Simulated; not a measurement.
# GaAs+ (quartet): one geometry, many settings at distance Ga1–As2 = 3.757 Å, part 2 of 2

Gaussian basis; the settings change from run to run. Earlier steps stand in the parts before.

### Step 9. MRCISD+Q(3,5)/cc-pVDZ

File in.yaml:

```yaml
crystal:
  periodic: [false, false, false]
  atoms:
    - {symbol: Ga, position_ang: [0.000000, 0.000000, 0.000000]}
    - {symbol: As, position_ang: [0.000000, 0.000000, 3.757000]}
basis:
  gaussian: {orbitals: cc-pVDZ}
total_charge: 1
magnetization: {spin_polarized: false, initial_magnetization: 3}
correlation: {method: fic_mrcisd_q, electrons: outside_noble_gas, active_space: {window: {electrons: 3, orbitals: 5}, states: [{multiplicity: 4, weights: [1, 0.5, 1]}], root: 2}}
accuracy: high
scf: {lower_state_search: full}
```

Command:

```
> dft run in.yaml --threads 1 --pin off --events-out ev --progress --plain --max-ram 2393MiB
```

Log:

```text
Functional definition: HF
  name "HF"
  cite "Fock, Z. Phys. 61, 126 (1930) doi:10.1007/BF01340294"
  parent pbe
  exchange = exact_x
  correlation = 0
978 factors; integrals over basis functions are off by at most 4.5e-9 eV
mean field evaluation 1: about -113121.6345 eV, gradient 7.3e0 eV
mean field evaluation 2: about -113121.6458 eV, gradient 7.2e0 eV
mean field evaluation 4: about -113122.0757 eV, gradient 8.3e-1 eV
mean field evaluation 8: about -113122.0812 eV, gradient 2.6e-1 eV
mean field evaluation 16: about -113122.0834 eV, gradient 3.8e-7 eV
mean field evaluation 32: about -113107.6198 eV, gradient 6.3e1 eV
mean field evaluation 64: about -113122.0823 eV, gradient 2.0e-1 eV
mean field evaluation 96: about -113116.0962 eV, gradient 1.5e1 eV
mean field evaluation 128: about -113122.0834 eV, gradient 2.1e-7 eV
mean field -113122.08335435 eV, -4157.1598863704 hartree, gradient 2.2e-8 eV, S^2 3.750000; 6 other end points of the search recorded, 0 dependent functions left out
reference -113122.08335435 eV, -4157.1598863704 hartree; 33, 30 occupied and 21, 24 virtual orbitals, 978 factors
state -113121.74702782 eV, -4157.1475265983 hartree
state -113117.78125326 eV, -4157.0017870714 hartree
state -113117.78125326 eV, -4157.0017870714 hartree
contracted CI cycle   1: correlation 0.00000000 eV, 0.0000000000 hartree, residual 1.03e1 eV
contracted CI cycle   2: correlation -2.94901564 eV, -0.1083743260 hartree, residual 1.81e0 eV
contracted CI cycle   3: correlation -3.05409704 eV, -0.1122359960 hartree, residual 6.50e-1 eV
contracted CI cycle   4: correlation -3.06933578 eV, -0.1127960093 hartree, residual 2.06e-1 eV
contracted CI cycle   5: correlation -3.07066249 eV, -0.1128447652 hartree, residual 5.17e-2 eV
contracted CI cycle   6: correlation -3.07077106 eV, -0.1128487551 hartree, residual 1.78e-2 eV
contracted CI cycle   7: correlation -3.07078098 eV, -0.1128491195 hartree, residual 5.72e-3 eV
contracted CI cycle   8: correlation -3.07078210 eV, -0.1128491607 hartree, residual 2.36e-3 eV
contracted CI cycle   9: correlation -3.07078229 eV, -0.1128491677 hartree, residual 7.29e-4 eV
contracted CI cycle  10: correlation -3.07078231 eV, -0.1128491683 hartree, residual 2.44e-4 eV
contracted CI cycle  11: correlation -3.07078231 eV, -0.1128491683 hartree, residual 6.58e-5 eV
contracted CI cycle  12: correlation -3.07078231 eV, -0.1128491684 hartree, residual 2.52e-5 eV
contracted CI cycle  13: correlation -3.07078231 eV, -0.1128491684 hartree, residual 9.40e-6 eV
contracted CI cycle  14: correlation -3.07078231 eV, -0.1128491684 hartree, residual 3.16e-6 eV
contracted CI cycle  15: correlation -3.07078231 eV, -0.1128491684 hartree, residual 9.83e-7 eV
contracted CI cycle  16: correlation -3.07078231 eV, -0.1128491684 hartree, residual 3.15e-7 eV
state -113121.74702782 eV, -4157.1475265983 hartree; corrected -113125.15297017 eV, -4157.2726926711 hartree
contracted CI cycle   1: correlation 0.00000000 eV, 0.0000000000 hartree, residual 9.81e0 eV
contracted CI cycle   2: correlation -2.88128651 eV, -0.1058853262 hartree, residual 1.57e0 eV
contracted CI cycle   3: correlation -2.98179807 eV, -0.1095790578 hartree, residual 4.78e-1 eV
contracted CI cycle   4: correlation -2.99048157 eV, -0.1098981709 hartree, residual 1.50e-1 eV
contracted CI cycle   5: correlation -2.99128339 eV, -0.1099276369 hartree, residual 6.05e-2 eV
contracted CI cycle   6: correlation -2.99147269 eV, -0.1099345936 hartree, residual 3.21e-2 eV
contracted CI cycle   7: correlation -2.99151246 eV, -0.1099360552 hartree, residual 1.16e-2 eV
contracted CI cycle   8: correlation -2.99151708 eV, -0.1099362248 hartree, residual 3.67e-3 eV
contracted CI cycle   9: correlation -2.99151751 eV, -0.1099362407 hartree, residual 1.27e-3 eV
contracted CI cycle  10: correlation -2.99151756 eV, -0.1099362427 hartree, residual 4.06e-4 eV
contracted CI cycle  11: correlation -2.99151757 eV, -0.1099362429 hartree, residual 1.27e-4 eV
contracted CI cycle  12: correlation -2.99151757 eV, -0.1099362430 hartree, residual 6.01e-5 eV
contracted CI cycle  13: correlation -2.99151757 eV, -0.1099362430 hartree, residual 2.84e-5 eV
contracted CI cycle  14: correlation -2.99151757 eV, -0.1099362430 hartree, residual 1.24e-5 eV
contracted CI cycle  15: correlation -2.99151757 eV, -0.1099362430 hartree, residual 4.50e-6 eV
contracted CI cycle  16: correlation -2.99151757 eV, -0.1099362430 hartree, residual 1.44e-6 eV
contracted CI cycle  17: correlation -2.99151757 eV, -0.1099362430 hartree, residual 4.84e-7 eV
contracted CI cycle   1: correlation 0.00000000 eV, 0.0000000000 hartree, residual 9.81e0 eV
contracted CI cycle   2: correlation -2.88128651 eV, -0.1058853262 hartree, residual 1.57e0 eV
contracted CI cycle   3: correlation -2.98179807 eV, -0.1095790578 hartree, residual 4.78e-1 eV
contracted CI cycle   4: correlation -2.99048157 eV, -0.1098981709 hartree, residual 1.50e-1 eV
contracted CI cycle   5: correlation -2.99128339 eV, -0.1099276369 hartree, residual 6.05e-2 eV
contracted CI cycle   6: correlation -2.99147269 eV, -0.1099345936 hartree, residual 3.21e-2 eV
contracted CI cycle   7: correlation -2.99151246 eV, -0.1099360552 hartree, residual 1.16e-2 eV
contracted CI cycle   8: correlation -2.99151708 eV, -0.1099362248 hartree, residual 3.67e-3 eV
contracted CI cycle   9: correlation -2.99151751 eV, -0.1099362407 hartree, residual 1.27e-3 eV
contracted CI cycle  10: correlation -2.99151756 eV, -0.1099362427 hartree, residual 4.06e-4 eV
contracted CI cycle  11: correlation -2.99151757 eV, -0.1099362429 hartree, residual 1.27e-4 eV
contracted CI cycle  12: correlation -2.99151757 eV, -0.1099362430 hartree, residual 6.01e-5 eV
contracted CI cycle  13: correlation -2.99151757 eV, -0.1099362430 hartree, residual 2.84e-5 eV
contracted CI cycle  14: correlation -2.99151757 eV, -0.1099362430 hartree, residual 1.24e-5 eV
contracted CI cycle  15: correlation -2.99151757 eV, -0.1099362430 hartree, residual 4.50e-6 eV
contracted CI cycle  16: correlation -2.99151757 eV, -0.1099362430 hartree, residual 1.44e-6 eV
contracted CI cycle  17: correlation -2.99151757 eV, -0.1099362430 hartree, residual 4.84e-7 eV
state -113117.78125326 eV, -4157.0017870714 hartree; corrected -113121.14378634 eV, -4157.1253578829 hartree
state -113117.78125326 eV, -4157.0017870714 hartree; corrected -113121.14378634 eV, -4157.1253578829 hartree
an earlier search ended where averaged states of different weights were degenerate, so these states were given the mean of their weights and the orbitals were optimised with it
Total energy: -113121.14378634 eV, -4157.1253578829 hartree
```

Run time: 11 s. Hardware: 1 thread of Arm Neoverse V1, shared host.


### Step 10. MP2 on UHF/def2-SVPD

File in.yaml:

```yaml
crystal:
  periodic: [false, false, false]
  atoms:
    - {symbol: Ga, position_ang: [0.000000, 0.000000, 0.000000]}
    - {symbol: As, position_ang: [0.000000, 0.000000, 3.757000]}
basis:
  gaussian: {orbitals: def2-SVPD}
total_charge: 1
magnetization: {spin_polarized: true, initial_magnetization: 3}
correlation: {method: mp2, electrons: outside_noble_gas}
```

Launched as before.

Log:

```text
Functional definition: HF
  name "HF"
  cite "Fock, Z. Phys. 61, 126 (1930) doi:10.1007/BF01340294"
  parent pbe
  exchange = exact_x
  correlation = 0
720 factors; integrals over basis functions are off by at most 4.3e-4 eV
mean field evaluation 1: about -113108.7376 eV, gradient 8.7e0 eV
mean field evaluation 2: about -113108.7412 eV, gradient 8.7e0 eV
mean field evaluation 4: about -113109.4070 eV, gradient 8.9e-1 eV
mean field evaluation 8: about -113109.4217 eV, gradient 2.1e-3 eV
mean field -113109.42172270 eV, -4156.6945799896 hartree, gradient 6.3e-7 eV, S^2 3.753428; 0 other end points of the search recorded, 0 dependent functions left out
28 core orbitals not correlated: weight in the atoms' cores, before any rotation towards them, 1.000 or more for the frozen orbitals, at most 0.000 for the correlated occupied ones
reference -113109.42172270 eV, -4156.6945799896 hartree; 5, 2 occupied and 43, 46 virtual orbitals, 720 factors
second order -2.31900567 eV of doubles, -0.00000000 eV of singles
Total energy: -113111.74072837 eV, -4156.7798018762 hartree
```

It took 1.8 s on 1 thread of Arm Neoverse V1, shared host.

From the report: ⟨S²⟩ of the determinant 3.753 (pure quartet: 3.75).

### Step 11. All runs side by side

Where basis and cores are those of an earlier FCI/cc-pVDZ run (-113125.0574 eV), and the records show the same count of frozen orbitals and kind of state, the miss against it is given; a blank cell means that this couldn't be shown. † marks a result that the program doubts.

```
                                                 level         correlated  functions   energy (eV)  from FCI (meV)   time
NEVPT4(SD)(3,5)/cc-pVDZ (excited root 1 of an average)  outside noble gas         54  -113120.9820                  6.5 s
                               CCSD(T) on ROHF/pcseg-2  outside noble gas         86  -113127.7930                    9 s
                                  CASCI(3,8)/cc-pVDZ †                            54  -113122.0856          2971.8  2.1 s
                        MRCISD+Q(relaxed)(5,6)/cc-pVDZ  outside noble gas         54  -113125.0948           -37.4  3.8 s
                        MRCISD+Q(relaxed)(7,6)/6-31G †  outside noble gas         58  -113107.3264                  4.7 s
                                   BCCD on UHF/cc-pVDZ  outside noble gas         54  -113125.0328            24.6  3.7 s
                                   NEVPT2(5,7)/cc-pVDZ  outside noble gas         54  -113124.6235           433.9    2 s
  MRCISD+Q(3,5)/cc-pVDZ (excited root 2 of an average)  outside noble gas         54  -113121.1438                   11 s
                                  MP2 on UHF/def2-SVPD  outside noble gas         76  -113111.7407                  1.8 s
```

### Step 12. What came out

This closing draws on all 2 parts.

| quantity | value |
| --- | --- |
| runs | 9 |
| quickest | MP2 on UHF/def2-SVPD, 1.8 s |
| slowest | MRCISD+Q(3,5)/cc-pVDZ (excited root 2 of an average), 11 s |

In words: Total energies in different bases, with other cores or another treatment of relativity can't be set against each other. «valence» and «outside noble gas» are the program's key words; the logs give how many orbitals each freezes, and for Ga to Kr the 3d shell needn't follow the word's plain sense. MRCISD+Q(3,5)/cc-pVDZ (excited root 2 of an average) took 6 times as long as MP2 on UHF/def2-SVPD; the jobs differ in more than the method. Among the correlated runs with a miss given, it spans -37 to +434 meV. Hartree-Fock, CASSCF and CASCI lack dynamic correlation by design.
